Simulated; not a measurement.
# Sn4As3: from a guess to a relaxed structure, part 3 of 3

Where does this trial cell of Sn4As3 go when cell and atoms are let free?

DFT PBE, scalar-relativistic, plane waves, PAW. Earlier steps stand in the parts before.

## Step 4: Full relaxation

The end of the coarse run is made exact in the group found at a tolerance of 0.06 Å and reduced to its primitive cell.

input.yaml reads:

```yaml
crystal:
  lattice:
    - [2.0783881979, 1.1999579855, 12.2097805106]
    - [-2.0783881979, 1.1999579855, 12.2097805106]
    - [0.0, -2.3999159711, 12.2097805106]
  atoms:
    - { symbol: Sn, position: [0.8651300297, 0.8651300297, 0.8651300297] }
    - { symbol: Sn, position: [0.1348699703, 0.1348699703, 0.1348699703] }
    - { symbol: Sn, position: [0.7105883881, 0.7105883881, 0.7105883881] }
    - { symbol: Sn, position: [0.2894116119, 0.2894116119, 0.2894116119] }
    - { symbol: As, position: [0.0, 0.0, 0.0] }
    - { symbol: As, position: [0.5703841726, 0.5703841726, 0.5703841726] }
    - { symbol: As, position: [0.4296158274, 0.4296158274, 0.4296158274] }
basis:
  ecutwfc: 420
kpoints:
  mp_grid: { grid: [12, 12, 12] }
hamiltonian:
  xc: pbe
scf:
  occupations: { method: gaussian, width: 0.1 }
output:
  forces: true
  stress: true
  eigenvalues: true
relax:
  adjacent_minimum: "off"
  f_tol: 0.01
  max_steps: 80
  cell: { stress_tol: 0.05 }
```

On the command line:

```sh
$ dft run input.yaml --threads 1 --pin off --max-ram 2560MiB --backend cpu --events-out ev --progress --plain --runs-dir out
```

Log:

```text
Warning: RAYON_NUM_THREADS=1 ignored (pool sized by the plan → 1); use --threads N
basis.fft_grid_basis auto: the FFT boxes are laid along the combinations [[1, 0, -1], [0, 1, -1], [0, 0, 1]] of the cell's own vectors, 4.157, 4.157 and 12.443 Å long. The dense box has 30×30×90 points. Along the cell's own vectors, as sized, it would have 90×90×90, 9.00 times as many. Of the 12 symmetry operations that the crystal satisfies within crystal.symmetry.tolerance (time reversal apart; of a slab, those that keep its plane) the dense box along the cell's own vectors carries 12, and the one as laid loses 8 of those. basis.fft_grid_basis: typed keeps the cell's own vectors: state it where this run's energies or levels are differenced outside the engine with another run's, or held beside a run that keeps those vectors.
Engine: dft, x86_64-unknown-linux-gnu
Pseudopotentials: kind: paw
Pseudopotential: Sn, paw, valence charge 14, recommended cutoff 420 eV (normal), Sn.paw
Pseudopotential: As, paw, valence charge 15, recommended cutoff 420 eV (normal), As.paw
Functional definition: PBE
  parameter kappa = 0.804
  parameter beta = 0.06672455060314922
  exchange = pbe_x(kappa = kappa, mu = beta*pi^2/3)
  correlation = pbe_c(beta = beta)
Crystal: 7 atoms, lattice volume = 182.706 Å³
Basis set: ecut = 420 eV, 3521 PW (Γ), FFT grids on a1−a3, a2−a3, a3, exchange–correlation on 60×60×180 points (8 copies of the dense FFT grid, shifted against one another)
Bands: 61, of which v1, the nominal top of the filled ones, is band 51 counted from 1 (50 counted from 0)
Symmetry: 12 space group operations
Space group: R-3m (ITA 166), of the structure as read, at distance tolerance 5.7e-5 Å
k-points: 189 of 1728
Non-local potential: Sn, projectors of the file, l = 0: 2, l = 1: 2, l = 2: 2, l = 3: 2
Non-local potential: As, projectors of the file, l = 0: 2, l = 1: 2, l = 2: 3, l = 3: 1
PAW form: soft (Blöchl's): semilocal exchange-correlation on the pseudo side does not see the compensation charge
PAW one-centre angular grid: Sn, 590 points (default); XC on 64 Gauss nodes
PAW one-centre angular grid: As, 590 points (default); XC on 64 Gauss nodes
Initial density: superposition of atomic densities (neutral atoms: chi_scale 0, normalization atom), corrected by the library's trained network
Initial wavefunctions: pseudopotential atomic-orbital guess
Functional: x = pbe(κ = 0.804, μ = 0.2195149727645171), c = pbe(β = 0.06672455060314922)
SCF iter   1: F=—  HF=-38665.785781 eV  |F-HF|=—  |Δ(HF+E_count)|=         —  Δρ=1.28e-3  dr2=4.72e-3  ethr=1.77e-3  ⟨swp⟩=6.8  Hψ=44739  notcnv=0  defer=15
preconditioner: auto → Kerker (q_TF=auto, 2.472 Å⁻¹)  [metal: Δε(μ)=0.004 eV  Ē_g=17.372 eV  σ=0.100 eV  W_gap=0.02  n_scr=50 (ndim 8)  ℏωp=23.1 eV  f_vac=0.002  D(μ)=2.58/eV (n_scr^D=6)]
SCF iter   2: F=—  HF=-38665.781980 eV  |F-HF|=—  |Δ(HF+E_count)|=   3.80e-3  Δρ=7.13e-4  dr2=1.56e-3  ethr=4.67e-6  ⟨swp⟩=2.0  Hψ=19783  notcnv=0  defer=22
SCF iter   3: F=—  HF=-38665.781834 eV  |F-HF|=—  |Δ(HF+E_count)|=   1.46e-4  Δρ=3.14e-4  dr2=2.88e-4  ethr=1.55e-6  ⟨swp⟩=2.0  Hψ=17898  notcnv=0  defer=22
SCF iter   4: F=—  HF=-38665.781766 eV  |F-HF|=—  |Δ(HF+E_count)|=   6.85e-5  Δρ=1.40e-4  dr2=5.34e-5  ethr=2.85e-7  ⟨swp⟩=2.0  Hψ=20347  notcnv=0  defer=22
SCF iter   5: F=—  HF=-38665.781775 eV  |F-HF|=—  |Δ(HF+E_count)|=   9.54e-6  Δρ=6.36e-5  dr2=1.03e-5  ethr=5.29e-8  ⟨swp⟩=2.3  Hψ=19159  notcnv=0  defer=22
SCF iter   6: F=—  HF=-38665.781776 eV  |F-HF|=—  |Δ(HF+E_count)|=   8.29e-7  Δρ=2.19e-5  dr2=1.46e-6  ethr=1.02e-8  ⟨swp⟩=2.0  Hψ=20357  notcnv=0  defer=22
SCF iter   7: F=—  HF=-38665.781777 eV  |F-HF|=—  |Δ(HF+E_count)|=   2.63e-7  Δρ=8.63e-6  dr2=2.32e-7  ethr=1.44e-9  ⟨swp⟩=2.0  Hψ=20361  notcnv=0  defer=22
SCF iter   8: F=-38665.781777 eV  HF=-38665.781777 eV  |F-HF|=3.54e-8  |Δ(HF+E_count)|=   1.60e-8  Δρ=3.30e-6  dr2=5.53e-8  ethr=9.90e-11  ⟨swp⟩=9.4  Hψ=50244  notcnv=0
SCF 1 converged in 8 iterations: F = -38665.781777 eV  dr2 = 5.53e-8
relax step   1: F+E_penalty+E_count = -38665.78177655 eV  Δ(F+E_penalty+E_count) = +0.000e0 eV  max|allowed force component| = 5.337e-2 eV/Å  Δτ_max = 0.0000 Å  P = +0.114 GPa  Ω = 182.706 Å³  (8 SCF iters, dr2 threshold 1.00e-7 eV, accepted)
Crystal: 7 atoms, lattice volume = 182.855 Å³
Basis set: ecut = 420 eV, 3515 PW (Γ), FFT grids on a1−a3, a2−a3, a3, exchange–correlation on 60×60×180 points (8 copies of the dense FFT grid, shifted against one another)
Initial density: handed on by an earlier stage of this run
Initial wavefunctions: those handed on with the density
iter 1 solved again at ethr=1.37e-6 eV; its pass at ethr=3.10e-3 eV (dr2=1.39e-3 eV) is discarded
SCF iter   1: F=—  HF=-38665.781159 eV  |F-HF|=—  |Δ(HF+E_count)|=         —  Δρ=9.35e-4  dr2=1.37e-3  ethr=1.37e-6  ⟨swp⟩=2.1  Hψ=61286  notcnv=0
preconditioner: auto → Kerker (q_TF=auto, 2.471 Å⁻¹)  [metal: Δε(μ)=0.010 eV  Ē_g=17.358 eV  σ=0.100 eV  W_gap=0.06  n_scr=50 (ndim 8)  ℏωp=23.1 eV  f_vac=0.001  D(μ)=2.38/eV (n_scr^D=6)]
SCF iter   2: F=—  HF=-38665.781032 eV  |F-HF|=—  |Δ(HF+E_count)|=   1.27e-4  Δρ=5.44e-4  dr2=6.27e-4  ethr=1.35e-6  ⟨swp⟩=1.0  Hψ=11529  notcnv=0
SCF iter   3: F=—  HF=-38665.780972 eV  |F-HF|=—  |Δ(HF+E_count)|=   5.99e-5  Δρ=1.01e-4  dr2=5.64e-5  ethr=6.21e-7  ⟨swp⟩=2.3  Hψ=13604  notcnv=0
SCF iter   4: F=—  HF=-38665.780987 eV  |F-HF|=—  |Δ(HF+E_count)|=   1.45e-5  Δρ=4.30e-5  dr2=5.95e-6  ethr=5.59e-8  ⟨swp⟩=2.0  Hψ=21067  notcnv=0
SCF iter   5: F=—  HF=-38665.780986 eV  |F-HF|=—  |Δ(HF+E_count)|=   6.74e-7  Δρ=1.97e-5  dr2=1.23e-6  ethr=5.89e-9  ⟨swp⟩=2.0  Hψ=21068  notcnv=0
SCF iter   6: F=-38665.780986 eV  HF=-38665.780986 eV  |F-HF|=5.27e-8  |Δ(HF+E_count)|=   6.99e-8  Δρ=9.68e-6  dr2=3.50e-7  ethr=5.17e-10  ⟨swp⟩=6.7  Hψ=50130  notcnv=0
SCF 2 converged in 6 iterations: F = -38665.780986 eV  dr2 = 3.50e-7
relax step   2: F+E_penalty+E_count = -38665.78098606 eV  Δ(F+E_penalty+E_count) = +7.905e-4 eV  max|allowed force component| = 6.974e-2 eV/Å  Δτ_max = 0.0248 Å  P = -0.096 GPa  Ω = 182.855 Å³  energy of the carried Pulay correction = -2.918e-5 eV  (6 SCF iters, dr2 threshold 5.22e-7 eV, rejected (line search))
Crystal: 7 atoms, lattice volume = 182.889 Å³
Basis set: ecut = 420 eV, 3533 PW (Γ), FFT grids on a1−a3, a2−a3, a3, exchange–correlation on 60×60×180 points (8 copies of the dense FFT grid, shifted against one another)
iter 1 solved again at ethr=8.27e-7 eV; its pass at ethr=3.10e-3 eV (dr2=8.35e-4 eV) is discarded
SCF iter   1: F=—  HF=-38665.784263 eV  |F-HF|=—  |Δ(HF+E_count)|=         —  Δρ=6.87e-4  dr2=7.72e-4  ethr=8.27e-7  ⟨swp⟩=3.0  Hψ=55397  notcnv=0
preconditioner: auto → Kerker (q_TF=auto, 2.471 Å⁻¹)  [metal: Δε(μ)=0.005 eV  Ē_g=17.364 eV  σ=0.100 eV  W_gap=0.03  n_scr=50 (ndim 8)  ℏωp=23.1 eV  f_vac=0.002  D(μ)=2.49/eV (n_scr^D=6)]
SCF iter   2: F=—  HF=-38665.784192 eV  |F-HF|=—  |Δ(HF+E_count)|=   7.08e-5  Δρ=3.91e-4  dr2=3.40e-4  ethr=7.64e-7  ⟨swp⟩=1.0  Hψ=11529  notcnv=0
SCF iter   3: F=—  HF=-38665.784162 eV  |F-HF|=—  |Δ(HF+E_count)|=   2.98e-5  Δρ=6.96e-5  dr2=3.40e-5  ethr=3.37e-7  ⟨swp⟩=1.8  Hψ=11966  notcnv=0
SCF iter   4: F=—  HF=-38665.784163 eV  |F-HF|=—  |Δ(HF+E_count)|=   2.15e-7  Δρ=3.52e-5  dr2=4.63e-6  ethr=3.37e-8  ⟨swp⟩=2.0  Hψ=21051  notcnv=0
SCF iter   5: F=—  HF=-38665.784178 eV  |F-HF|=—  |Δ(HF+E_count)|=   1.53e-5  Δρ=1.74e-5  dr2=9.81e-7  ethr=4.58e-9  ⟨swp⟩=2.0  Hψ=21068  notcnv=0
SCF iter   6: F=—  HF=-38665.784178 eV  |F-HF|=—  |Δ(HF+E_count)|=   6.37e-8  Δρ=7.49e-6  dr2=1.71e-7  ethr=9.72e-10  ⟨swp⟩=2.0  Hψ=21066  notcnv=0
SCF iter   7: F=—  HF=-38665.784178 eV  |F-HF|=—  |Δ(HF+E_count)|=   5.13e-8  Δρ=1.82e-6  dr2=1.46e-8  ethr=1.69e-10  ⟨swp⟩=2.0  Hψ=14452  notcnv=0
SCF iter   8: F=—  HF=-38665.784178 eV  |F-HF|=—  |Δ(HF+E_count)|=   5.95e-9  Δρ=6.30e-7  dr2=1.13e-9  ethr=1.45e-11  ⟨swp⟩=2.0  Hψ=15164  notcnv=0
SCF iter   9: F=—  HF=-38665.784178 eV  |F-HF|=—  |Δ(HF+E_count)|=  3.93e-10  Δρ=2.83e-7  dr2=2.87e-10  ethr=1.12e-12  ⟨swp⟩=2.0  Hψ=21071  notcnv=0
SCF iter  10: F=—  HF=-38665.784178 eV  |F-HF|=—  |Δ(HF+E_count)|=  1.31e-10  Δρ=1.50e-7  dr2=9.25e-11  ethr=1.00e-12  ⟨swp⟩=2.1  Hψ=20813  notcnv=0
SCF iter  11: F=-38665.784178 eV  HF=-38665.784178 eV  |F-HF|=0.00e0  |Δ(HF+E_count)|=  2.91e-11  Δρ=5.45e-8  dr2=9.94e-12  ethr=1.00e-12  ⟨swp⟩=4.6  Hψ=34514  notcnv=0
SCF 3 converged in 11 iterations: F = -38665.784178 eV  dr2 = 9.94e-12
relax step   3: F+E_penalty+E_count = -38665.78417807 eV  Δ(F+E_penalty+E_count) = -2.402e-3 eV  max|allowed force component| = 5.512e-3 eV/Å  Δτ_max = 0.0076 Å  P = +0.008 GPa  Ω = 182.889 Å³  energy of the carried Pulay correction = -3.591e-5 eV  (11 SCF iters, accepted)
Crystal: 7 atoms, lattice volume = 182.908 Å³
Basis set: ecut = 420 eV, 3527 PW (Γ), FFT grids on a1−a3, a2−a3, a3, exchange–correlation on 60×60×180 points (8 copies of the dense FFT grid, shifted against one another)
iter 1 solved again at ethr=5.92e-9 eV; its pass at ethr=3.10e-3 eV (dr2=5.98e-6 eV) is discarded
SCF iter   1: F=—  HF=-38665.784239 eV  |F-HF|=—  |Δ(HF+E_count)|=         —  Δρ=4.10e-5  dr2=4.23e-6  ethr=5.92e-9  ⟨swp⟩=3.0  Hψ=54094  notcnv=0
preconditioner: auto → Kerker (q_TF=auto, 2.471 Å⁻¹)  [metal: Δε(μ)=0.001 eV  Ē_g=17.363 eV  σ=0.100 eV  W_gap=0.01  n_scr=50 (ndim 8)  ℏωp=23.1 eV  f_vac=0.001  D(μ)=2.46/eV (n_scr^D=6)]
SCF iter   2: F=—  HF=-38665.784243 eV  |F-HF|=—  |Δ(HF+E_count)|=   4.14e-6  Δρ=2.66e-5  dr2=2.23e-6  ethr=4.19e-9  ⟨swp⟩=1.0  Hψ=11529  notcnv=0
SCF iter   3: F=—  HF=-38665.784243 eV  |F-HF|=—  |Δ(HF+E_count)|=   3.39e-7  Δρ=5.64e-6  dr2=1.68e-7  ethr=2.20e-9  ⟨swp⟩=2.0  Hψ=14449  notcnv=0
SCF iter   4: F=—  HF=-38665.784243 eV  |F-HF|=—  |Δ(HF+E_count)|=   1.22e-8  Δρ=2.97e-6  dr2=4.15e-8  ethr=1.66e-10  ⟨swp⟩=2.0  Hψ=21065  notcnv=0
SCF iter   5: F=-38665.784243 eV  HF=-38665.784243 eV  |F-HF|=2.11e-9  |Δ(HF+E_count)|=   6.00e-9  Δρ=1.29e-6  dr2=8.07e-9  ethr=1.31e-11  ⟨swp⟩=5.7  Hψ=44616  notcnv=0
SCF 4 converged in 5 iterations: F = -38665.784243 eV  dr2 = 8.07e-9
relax step   4: F+E_penalty+E_count = -38665.78424278 eV  Δ(F+E_penalty+E_count) = -6.471e-5 eV  max|allowed force component| = 1.545e-3 eV/Å  Δτ_max = 0.0007 Å  P = +0.001 GPa  Ω = 182.908 Å³  energy of the carried Pulay correction = -3.966e-5 eV  (5 SCF iters, dr2 threshold 1.33e-8 eV, accepted)
Initial wavefunctions: pseudopotential atomic-orbital guess (no wavefunctions were taken with the density)
iter 1 solved again at ethr=2.39e-7 eV; its pass at ethr=3.10e-3 eV (dr2=2.41e-4 eV) is discarded
SCF iter   1: F=—  HF=-38665.784269 eV  |F-HF|=—  |Δ(HF+E_count)|=         —  Δρ=7.80e-6  dr2=1.99e-8  ethr=2.39e-7  ⟨swp⟩=3.0  Hψ=69774  notcnv=0
eigensolver tolerance schedule: the retry pair's looser diagonalisation over-reported the residual by 12133.01 of it (diagonalisation noise at 14.60 of the residual, at the tolerance the schedule requests for it); recorded, not acted on — ethr = c·dr2/N_el stays at c = 1.0e-1
SCF iter   2: F=—  HF=-38665.784283 eV  |F-HF|=—  |Δ(HF+E_count)|=   1.44e-5  Δρ=4.10e-6  dr2=8.70e-9  ethr=1.97e-11  ⟨swp⟩=3.9  Hψ=27874  notcnv=0
SCF iter   3: F=—  HF=-38665.784283 eV  |F-HF|=—  |Δ(HF+E_count)|=   1.46e-7  Δρ=1.77e-6  dr2=3.45e-9  ethr=8.61e-12  ⟨swp⟩=1.9  Hψ=14773  notcnv=0
SCF iter   4: F=—  HF=-38665.784283 eV  |F-HF|=—  |Δ(HF+E_count)|=   2.70e-8  Δρ=3.42e-7  dr2=6.73e-10  ethr=3.42e-12  ⟨swp⟩=2.0  Hψ=14432  notcnv=0
SCF iter   5: F=—  HF=-38665.784283 eV  |F-HF|=—  |Δ(HF+E_count)|=  4.95e-10  Δρ=1.84e-7  dr2=2.22e-10  ethr=1.00e-12  ⟨swp⟩=2.0  Hψ=14133  notcnv=0
SCF iter   6: F=-38665.784283 eV  HF=-38665.784283 eV  |F-HF|=2.18e-11  |Δ(HF+E_count)|=  8.00e-11  Δρ=6.12e-8  dr2=1.97e-11  ethr=1.00e-12  ⟨swp⟩=4.4  Hψ=45677  notcnv=0
SCF 5 converged in 6 iterations: F = -38665.784283 eV  dr2 = 1.97e-11
relax step   5: F+E_penalty+E_count = -38665.78428338 eV  Δ(F+E_penalty+E_count) = -4.060e-5 eV  max|allowed force component| = 1.559e-3 eV/Å  Δτ_max = 0.0000 Å  P = +0.001 GPa  Ω = 182.908 Å³  stress off target by 4.57e-3 GPa  SCF on the basis re-selected at this cell (its energy is not comparable with the rows above)  (6 SCF iters)
basis re-selected at this cell: Δ(F+E_penalty+E_count) = -4.060e-5 eV, ΔP = -0.000 GPa vs the last step (what re-selecting the basis moved, of the pressure what is left beyond the Pulay correction that the steps carried, after the strain that the cell walked since its last selection, with what the two solves' SCF thresholds leave and, on support functions, any second-order correction that the steps lacked; it is no measure of the basis error at this ecutwfc). This SCF's stress stands 4.57e-3 GPa from its target on what of the cell is left free (relax.cell.stress_tol is 5.00e-2 GPa) and its largest allowed force component is 1.56e-3 eV/Å (relax.f_tol is 1.00e-2 eV/Å): within both
SCF converged after 6 iterations
Free energy (F): -38665.784283 eV
Harris-Foulkes:  -38665.784283 eV  (|F-HF|=2.18e-11)
Internal energy: -38665.771969 eV  (E = F + TS)
E sigma→0 (E₀):  -38665.778126 eV
Entropy (-TS):   -0.012314 eV (-1.759 meV/atom)
Fermi energy:    9.781185 eV
--- Per-component energies (eV) ---
  E_band       = -1091.842350
  E_kinetic    = 1051.017551
  E_local      = -8960.725242  (includes V_loc(G=0)·N_el)
  E_nonlocal   = -2142.139710
  E_hartree    = 5149.422179
  E_xc         = -1767.842397
  E_vxc        = -621.326804  (∫ρ·V_xc dr)
  E_paw        = -22046.275855  (= ΣΔE_a)
  E_vpaw       = -717.512464  (= ΣTr[D̂ρ^β])
  E_aug_tail   = 0.000021  (compensation charges beyond the density's cutoff)
  E_ewald      = -9949.228516
  E_smearing   = -0.012314  (= −TS)
  E_closure    = 0.000000  (closes the sum)
  Σ components = -38665.784283   (vs F -38665.784283, Δ=0.00e0)
--- Forces (eV/Å), atoms counted from 1 ---
  atom   1  Sn    -0.00000000    -0.00000000     0.00138621
  atom   2  Sn     0.00000000     0.00000000    -0.00138621
  atom   3  Sn     0.00000000     0.00000000    -0.00063294
  atom   4  Sn    -0.00000000    -0.00000000     0.00063294
  atom   5  As     0.00000000     0.00000000     0.00000000
  atom   6  As     0.00000000     0.00000000    -0.00155903
  atom   7  As    -0.00000000    -0.00000000     0.00155903
  max |Σ_I F_I| component: 7.01e-18 eV/Å
--- Stress (GPa, compression-positive) ---
       -0.001319       0.000000      -0.000000
        0.000000      -0.001319      -0.000000
       -0.000000      -0.000000       0.004572
  P = ⅓ Tr σ = 0.0006 GPa (0.006 kbar)
--- Band table (eV; the first three rows and the last of 189) ---
  k-point 0: bands = ["-25.6342", "-25.6342", "-25.6342", "-25.6342", "-25.6312", "-25.6312", "-25.6265", "-25.6265", "-25.6265", "-25.6265", "-25.6109", "-25.6109", "-25.6091", "-25.5995", "-25.5995", "-11.7795", "-11.7795", "-11.7712", "-11.7712", "-11.7660", "-11.7659", "-11.7659", "-11.7655", "-11.7534", "-11.7534", "-11.6924", "-11.6924", "-11.6500", "-11.6500", "-11.6390", "-11.6058", "-11.6058", "-11.5953", "-11.5796", "-11.5796", "-2.7629", "-2.1747", "-1.8977", "1.9835", "2.0508", "5.3723", "5.6611", "8.7163", "8.7163", "8.8287", "8.8287", "8.9260", "8.9260", "9.5157", "9.6388", "10.2656", "11.1134", "11.1134", "11.8221", "12.5232", "12.5232", "12.5488", "12.5488", "12.6655", "12.9572", "14.7594"]
  k-point 1: bands = ["-25.6343", "-25.6343", "-25.6342", "-25.6342", "-25.6312", "-25.6312", "-25.6265", "-25.6265", "-25.6265", "-25.6265", "-25.6109", "-25.6109", "-25.6091", "-25.5995", "-25.5994", "-11.7806", "-11.7786", "-11.7719", "-11.7705", "-11.7674", "-11.7656", "-11.7655", "-11.7635", "-11.7539", "-11.7532", "-11.6924", "-11.6918", "-11.6504", "-11.6481", "-11.6371", "-11.6068", "-11.6064", "-11.5969", "-11.5797", "-11.5791", "-2.6945", "-2.1138", "-1.8332", "1.9955", "2.1535", "5.1967", "5.5402", "8.0379", "8.2979", "8.4305", "8.4389", "8.6844", "8.9426", "9.9414", "10.1022", "10.2711", "11.0894", "11.3208", "11.3993", "11.9822", "12.0442", "12.8900", "13.2102", "13.4034", "13.8883", "14.1339"]
  k-point 2: bands = ["-25.6343", "-25.6343", "-25.6342", "-25.6342", "-25.6311", "-25.6311", "-25.6265", "-25.6265", "-25.6263", "-25.6263", "-25.6110", "-25.6109", "-25.6090", "-25.5995", "-25.5993", "-11.7838", "-11.7767", "-11.7741", "-11.7692", "-11.7689", "-11.7641", "-11.7635", "-11.7607", "-11.7547", "-11.7524", "-11.6920", "-11.6901", "-11.6517", "-11.6431", "-11.6316", "-11.6111", "-11.6077", "-11.6002", "-11.5800", "-11.5780", "-2.4921", "-1.9353", "-1.6470", "2.1081", "2.3517", "4.7080", "5.1058", "6.8823", "7.7687", "7.9997", "8.2198", "8.2661", "8.8577", "9.0986", "9.5388", "10.3094", "11.3333", "11.6370", "11.9758", "12.0491", "12.1591", "12.6496", "13.5973", "14.0356", "14.2771", "14.3902"]
  k-point 188: bands = ["-25.6342", "-25.6342", "-25.6342", "-25.6342", "-25.6312", "-25.6312", "-25.6265", "-25.6265", "-25.6265", "-25.6265", "-25.6109", "-25.6109", "-25.6092", "-25.5995", "-25.5995", "-11.7796", "-11.7796", "-11.7712", "-11.7712", "-11.7660", "-11.7659", "-11.7659", "-11.7655", "-11.7534", "-11.7534", "-11.6924", "-11.6924", "-11.6500", "-11.6500", "-11.6390", "-11.6058", "-11.6058", "-11.5953", "-11.5796", "-11.5796", "-2.6875", "-2.4113", "-1.6891", "1.2941", "3.4573", "3.8002", "6.7377", "8.7221", "8.7221", "8.8224", "8.8260", "8.8260", "8.9183", "8.9183", "10.0549", "10.2618", "11.3707", "11.3707", "11.6587", "11.6587", "11.8384", "12.3381", "13.7169", "13.7546", "13.7546", "14.0846"]
--- Relaxed structure (4 steps of the walk, 3 accepted, 1 SCFs on fresh bases) ---
  F+E_penalty+E_count = -38665.78428338 eV   max|allowed force component| = 1.559e-3 eV/Å   (the final SCF, on the basis selected at the relaxed cell)
  cell:  # Å, volume = 182.9085 Å³
    - [2.073257076512065, 1.1969955312067693, 12.283917789837487]
    - [-2.073257076512065, 1.1969955312067693, 12.283917789837487]
    - [-1.0801250914246278e-34, -2.3939910624638423, 12.283917789832586]
  atoms:
    - { symbol: Sn, position: [0.8649493920615439, 0.8649493920615439, 0.8649493920615438] }
    - { symbol: Sn, position: [0.13505060793845594, 0.13505060793845594, 0.1350506079384559] }
    - { symbol: Sn, position: [0.7108163199276007, 0.7108163199276007, 0.7108163199276007] }
    - { symbol: Sn, position: [0.2891836800723991, 0.2891836800723991, 0.2891836800723991] }
    - { symbol: As, position: [-8.456937425495604e-22, -8.456937425495605e-22, -8.456937426317262e-22] }
    - { symbol: As, position: [0.5703831884983767, 0.5703831884983767, 0.5703831884983765] }
    - { symbol: As, position: [0.42961681150162323, 0.42961681150162323, 0.4296168115016232] }
```

Run time: 9.4 min. Hardware: 1 thread of Intel Xeon Platinum 8259CL at 2.50GHz (Skylake/Cascade Lake), shared host; peak memory 1.5 GiB.

The steps of the relaxation:

```csv
step,E - E(step 1) (eV/cell),largest force component (eV/Å),pressure (GPa),volume (Å³)
1,0.0000,0.0534,0.11,182.71
2,0.0008,0.0697,-0.10,182.85
3,-0.0024,0.0055,0.01,182.89
4,-0.0025,0.0015,0.00,182.91
5,-0.0025,0.0016,0.00,182.91
```

Step 1 is the start. Step 5 repeats the geometry before it on a plane-wave basis chosen anew for that cell, so its energy need not be comparable with the rows above. Step 2 was tried and not accepted.

Lengths and angles in the start's conventional setting:

|  | before | after | change |
| --- | --- | --- | --- |
| a (Å) | 4.157 | 4.147 | -0.2 % |
| b (Å) | 4.157 | 4.147 | -0.2 % |
| c (Å) | 36.629 | 36.852 | +0.6 % |
| volume (Å³/atom) | 26.10 | 26.13 | +0.1 % |
| shortest distance (Å) | 2.785 | 2.788 | +0.1 % |
| space group (0.01 Å) | R-3m | R-3m | same |

The run keeps the 12 symmetry operations of the start, so it could not have lowered the symmetry.

## Step 5: Results

The summary covers parts 1 to 3. Changes of volume or cell count from the first structure of part 1.

| quantity | value |
| --- | --- |
| symmetry at the end (tolerance 0.05 Å) | space group R-3m (No. 166) |
| conventional cell | a = 4.147 Å, b = 4.147 Å, c = 36.852 Å, α = 90.00°, β = 90.00°, γ = 120.00° |
| volume | 26.13 Å³/atom |
| energy over the elements, grey Sn | -0.07 eV/atom |
| gap on the mesh | none (metal) |

**Reading.** A negative formation energy is needed for stability but isn't enough; other structures and compounds were not set against it here. No finished test with a distortion of lower symmetry is shown, so the end may be a saddle point.
